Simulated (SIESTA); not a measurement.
MnCo:

```
Co Mn
1.0
     2.85360    0.00000    0.00000
     0.00000    2.85360    0.00000
     0.00000    0.00000    2.85360
Co Mn
1 1
Direct
  0.50000 0.50000 0.50000
  0.00000 0.00000 0.00000
```

The cell comes from a database or a generator and needn't be the stable form of this composition.

| Item | Value |
| --- | --- |
| Program | SIESTA 5.4.2 |
| Task | single point |
| Functional | PBEsol |
| Potentials or basis | PseudoDojo 0.4 standard (PBEsol files) |
| Basis | DZP (energy shift 0.003 Ry; two zetas on semicore shells) |
| Grid cutoff | 800 Ry |
| Energy shift | 0.003 Ry |
| k mesh | 9 × 9 × 9 |
| Occupations | fermi-dirac, width 0.05 eV |
| Spin | collinear spin, ferromagnetic start |
| Starting moments | [2.0, 4.0] μB |

On this cell: pressure -10.4 GPa; largest force zero by symmetry; net moment 4.02 μB per cell; site moments Co +1.11; Mn +2.91 μB; band gap on the k mesh none (metal or under the smearing width).

The same run follows on a disturbed copy (atoms moved at random, drawn with an rms of 0.05 Å):

```
Co Mn
1.0
     2.85360    0.00000    0.00000
     0.00000    2.85360    0.00000
     0.00000    0.00000    2.85360
Co Mn
1 1
Cartesian
  1.4243 1.4393 1.3984
  -0.0262 0.0121 -0.0093
```

Question: What changes?

Answer: The energy (extrapolated to zero smearing) moves by +1.7 meV/atom; pressure -10.5 GPa; largest force 0.214 eV/Å; net moment 4.02 μB per cell; site moments Co +1.11; Mn +2.91 μB; band gap on the k mesh none (metal or under the smearing width).

Forces in eV/Å, atoms in the order of the input:
```
Co  -0.167 -0.005  0.134
Mn   0.168  0.001 -0.133
```

Stress tensor (GPa, compression positive):
```
-10.51   0.01  -0.06
  0.01 -10.48  -0.06
 -0.06  -0.06 -10.49
```

Caveats: short orbitals over semicore shells can move pressures by several GPa; the basis of atomic orbitals isn't converged, which shifts pressures, moduli and gaps.

Run times: of two timed runs behind this (PBEsol single point; inputs of 2 atoms), the shorter took 90 s of wall time and the longer 94 s, on one thread of Intel Xeon 6975P-C (Granite Rapids). Launch command of the longer: `siesta < MnCo.fdf > MnCo.out 2>&1`. The hosts were shared, so the times are rough.
